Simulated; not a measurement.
**Cr2CdS4 (Fd-3m): relaxation of the ions from a Python script**

Aim: a relaxation of the ions, for Cr2CdS4 (Fd-3m), run from a script.

Program: an electronic-structure code, driven from Python. Level of theory: DFT LDA, plane waves, PAW. These are calculated values, not measurements.

## Step 1: The structure

Symmetry: Fd-3m, No. 227, cubic system. The conventional cell has a = 10.217 Å, b = 10.217 Å, c = 10.217 Å, α = 90.00°, β = 90.00°, γ = 90.00°. Around Cr (site symmetry -3m) lie 6 S at 2.42 Å. Around Cd (site symmetry -43m) lie 4 S at 2.47 Å. Around S (site symmetry 3m) lie 3 Cr at 2.42 Å and 1 Cd at 2.47 Å.

No structure file is read: the coordinates are typed or built in the script.

## Step 2: Script

Contents of cr2cds4.py:

```python
"""Relax the ions of Cr2CdS4 at fixed cell."""

import dft as az
from ase import Atoms
from ase.data import atomic_numbers
from ase.neighborlist import neighbor_list
import matplotlib.pyplot as plt
import numpy as np
import spglib

FUNCTIONAL = "lda"
CUTOFF_EV = 550
OCCUPATIONS = "Fermi-Dirac"
WIDTH_EV = 0.15
FORCE_TOL = 0.02


def main() -> None:
    lattice = az.Lattice.of(
        (0.0, 5.1087, 5.1087),
        (5.1087, 0.0, 5.1087),
        (5.1087, 5.1087, 0.0),
    )
    sites = [
        ("Cr", (0.625, 0.625, 0.625), 3),
        ("Cr", (0.125, 0.625, 0.625), -3),
        ("Cr", (0.625, 0.625, 0.125), 3),
        ("Cr", (0.625, 0.125, 0.625), -3),
        ("Cd", (0.0, 0.0, 0.0), 0.0),
        ("Cd", (0.25, 0.25, 0.25), 0.0),
        ("S", (0.3893, 0.3893, 0.3893), 0.0),
        ("S", (0.4179, 0.8607, 0.8607), 0.0),
        ("S", (0.3893, 0.3893, 0.8321), 0.0),
        ("S", (0.8607, 0.4179, 0.8607), 0.0),
        ("S", (0.8321, 0.3893, 0.3893), 0.0),
        ("S", (0.8607, 0.8607, 0.8607), 0.0),
        ("S", (0.3893, 0.8321, 0.3893), 0.0),
        ("S", (0.8607, 0.8607, 0.4179), 0.0),
    ]
    structure = az.Crystal(lattice=lattice)
    for symbol, position, moment in sites:
        structure = structure.atom(symbol, position, moment=moment or None)
    # push one atom off its site

    calc = (
        structure.move(9, to=(0.850913, 0.427687, 0.870487)).fix(10).calculation()
        .functional(FUNCTIONAL)
        .basis(CUTOFF_EV)  # cutoff of the orbital basis
        .kpoints(4)  # sampling of the Brillouin zone
        .occupations(OCCUPATIONS, width=WIDTH_EV)  # the run then minimises F = E - TS
        .spin(az.SpinTreatment.COLLINEAR)
        .relax(force_tolerance=FORCE_TOL)
    )
    steps = []


    def collect(event):
        if event["event"] == "relax_step":
            steps.append(event["data"])


    result = calc.session().plan().execute(on_event=collect)
    rep = result.report
    print("step   energy (eV)     max comp. (eV/A)  SCF")
    for s in steps:
        print(f"{s['step']:4d} {s['lagrangian_ev']:15.5f} {s['allowed_force_max_ev_ang']:12.4f} {s['n_scf']:5d}")

    first, last = steps[0], steps[-1]
    symbols = [site.symbol for site in result.lattice.sites]
    print(f"energy gained {first['lagrangian_ev'] - last['lagrangian_ev']:.4f} eV in {len(steps) - 1} steps")

    fig, (top, bottom) = plt.subplots(2, 1, sharex=True, figsize=(4.5, 4))
    top.plot([s["lagrangian_ev"] - last["lagrangian_ev"] for s in steps], "o-")
    top.set_ylabel("E - E(final) (eV)")
    bottom.semilogy([max(s["allowed_force_max_ev_ang"], 1e-6) for s in steps], "s-")
    bottom.set(xlabel="step", ylabel="largest force (eV/A)")
    fig.tight_layout()
    fig.savefig("relax.png", dpi=100)

    moved = np.linalg.norm(np.array(last["positions_ang"]) - np.array(first["positions_ang"]), axis=1)
    print("displacement by atom (A):", " ".join(f"{s}:{d:.3f}" for s, d in zip(symbols, moved)))

    final = Atoms(symbols, positions=last["positions_ang"], cell=result.lattice.cell_ang, pbc=True)
    i, j, d = neighbor_list("ijd", final, 4.5)
    print("neighbours within 1.15 times the shortest distance of each atom (A)")
    for atom in range(len(final)):
        near = [m for m in np.argsort(d) if i[m] == atom]
        shell = [m for m in near if d[m] < 1.15 * d[near[0]]]
        print(f"{symbols[atom]}{atom} ({len(shell)}):", ", ".join(f"{symbols[j[m]]} {d[m]:.3f}" for m in shell))

    fractions = [site.position_frac for site in result.lattice.sites]
    numbers = [atomic_numbers[s] for s in symbols]
    for tolerance in (1e-3, 1e-2, 1e-1):
        print(f"space group at {tolerance} A:", spglib.get_spacegroup((result.lattice.cell_ang, fractions, numbers), symprec=tolerance))

    print("%-22s %14.5f eV" % ("F = E - TS", rep["free_energy_ev"]))
    print("%-22s %14.5f eV" % ("E", rep["internal_energy_ev"]))
    print("%-22s %14.5f eV" % ("Harris-Foulkes", rep["harris_foulkes_ev"]))
    print("%-22s %14.5f eV" % ("Fermi level", rep["fermi_energy_ev"]))

    print(calc.to_yaml())


if __name__ == "__main__":
    main()
```

## Step 3: Launch

On the command line:

```
python cr2cds4.py
```

The log of the run:

```text
RunWarning: an SCF from ferromagnetic starting moments (-3.00, -3.00, -3.00, -3.00, 0.00, 0.00, 0.00, 0.00, 0.00, 0.00, 0.00, 0.00, 0.00, 0.00 Bohr magnetons, atom by atom) was not made, by what the run has read of turns of its moments that order reads lower: [...]
step   energy (eV)     max comp. (eV/A)  SCF
   1    -36492.67261       0.5935    10
   2    -36492.74545       0.2820     8
   3    -36492.75263       0.0201     8
   4    -36492.75245       0.0208     6
   5    -36492.75263       0.0201     6
   6    -36492.75245       0.0207     6
   7    -36492.75270       0.0121     6
energy gained 0.0801 eV in 6 steps
displacement by atom (A): Cr:0.033 Cr:0.032 Cr:0.034 Cr:0.033 Cd:0.034 Cd:0.034 S:0.051 S:0.067 S:0.050 S:0.104 S:0.000 S:0.043 S:0.061 S:0.043
neighbours within 1.15 times the shortest distance of each atom (A)
Cr0 (6): S 2.398, S 2.398, S 2.398, S 2.398, S 2.406, S 2.406
Cr1 (6): S 2.398, S 2.398, S 2.398, S 2.398, S 2.406, S 2.406
Cr2 (6): S 2.398, S 2.398, S 2.398, S 2.398, S 2.406, S 2.406
Cr3 (6): S 2.398, S 2.398, S 2.398, S 2.398, S 2.406, S 2.406
Cd4 (4): S 2.498, S 2.498, S 2.498, S 2.498
Cd5 (4): S 2.498, S 2.498, S 2.498, S 2.498
S6 (4): Cr 2.398, Cr 2.398, Cr 2.406, Cd 2.498
S7 (4): Cr 2.398, Cr 2.398, Cr 2.406, Cd 2.498
S8 (4): Cr 2.398, Cr 2.398, Cr 2.406, Cd 2.498
S9 (4): Cr 2.398, Cr 2.398, Cr 2.406, Cd 2.498
S10 (4): Cr 2.398, Cr 2.398, Cr 2.406, Cd 2.498
S11 (4): Cr 2.398, Cr 2.398, Cr 2.406, Cd 2.498
S12 (4): Cr 2.398, Cr 2.398, Cr 2.406, Cd 2.498
S13 (4): Cr 2.398, Cr 2.398, Cr 2.406, Cd 2.498
space group at 0.001 A: P1 (1)
space group at 0.01 A: I4_1/amd (141)
space group at 0.1 A: Fd-3m (227)
F = E - TS               -36492.75270 eV
E                        -36492.63580 eV
Harris-Foulkes           -36492.75270 eV
Fermi level                   8.95071 eV
crystal:
  lattice:
    - [0.0, 5.1087, 5.1087]
    - [5.1087, 0.0, 5.1087]
    - [5.1087, 5.1087, 0.0]
  atoms:
    - { symbol: Cr, position: [0.625, 0.625, 0.625], spin: 3.0 }
    - { symbol: Cr, position: [0.125, 0.625, 0.625], spin: -3.0 }
    - { symbol: Cr, position: [0.625, 0.625, 0.125], spin: 3.0 }
    - { symbol: Cr, position: [0.625, 0.125, 0.625], spin: -3.0 }
    - { symbol: Cd, position: [0.0, 0.0, 0.0] }
    - { symbol: Cd, position: [0.25, 0.25, 0.25] }
    - { symbol: S, position: [0.3893, 0.3893, 0.3893] }
    - { symbol: S, position: [0.4179, 0.8607, 0.8607] }
    - { symbol: S, position: [0.3893, 0.3893, 0.8321] }
    - { symbol: S, position: [0.850913, 0.427687, 0.870487] }
    - { symbol: S, position: [0.8321, 0.3893, 0.3893] }
    - { symbol: S, position: [0.8607, 0.8607, 0.8607] }
    - { symbol: S, position: [0.3893, 0.8321, 0.3893] }
    - { symbol: S, position: [0.8607, 0.8607, 0.4179] }
basis:
  ecutwfc: 550.0
kpoints:
  mp_grid:
    grid: [4, 4, 4]
hamiltonian:
  xc: lda
magnetization:
  spin_polarized: true
scf:
  occupations:
    method: fermi_dirac
    width: 0.15
relax:
  f_tol: 0.02
  constraints:
    - { site: 10, fix: xyz }
```

Caution: the run may have ended on a state that is not the lowest.

(Warnings from the package without file and line, shortened.)

Wall time 32 min (1 thread of Arm Neoverse V1, shared host); peak memory 2.3 GiB.

Lines on the test bed's own set-up are left out of the output.

## Step 4: What the engine kept of the run

The report of the run holds:

```tsv
item	value
SCF cycles in all	50
k-points solved	36
plane waves	7799
bands	96
valence electrons	144
free energy (eV)	-36492.75270
Fermi level (eV)	8.951
```

## Step 5: Path of the relaxation

Step by step:

| step | energy from step 1 (eV/cell) | largest force component (eV/Å) |
| --- | --- | --- |
| 1 | 0.0000 | 0.5935 |
| 2 | -0.0728 | 0.2820 |
| 3 | -0.0800 | 0.0202 |
| 4 | -0.0798 | 0.0208 |
| 5 | -0.0800 | 0.0201 |
| 6 | -0.0798 | 0.0207 |
| 7 | -0.0801 | 0.0121 |

Step 1 is the start. Steps 4, 6 were tried and not accepted.

(Part 1 of 2 ends here.)
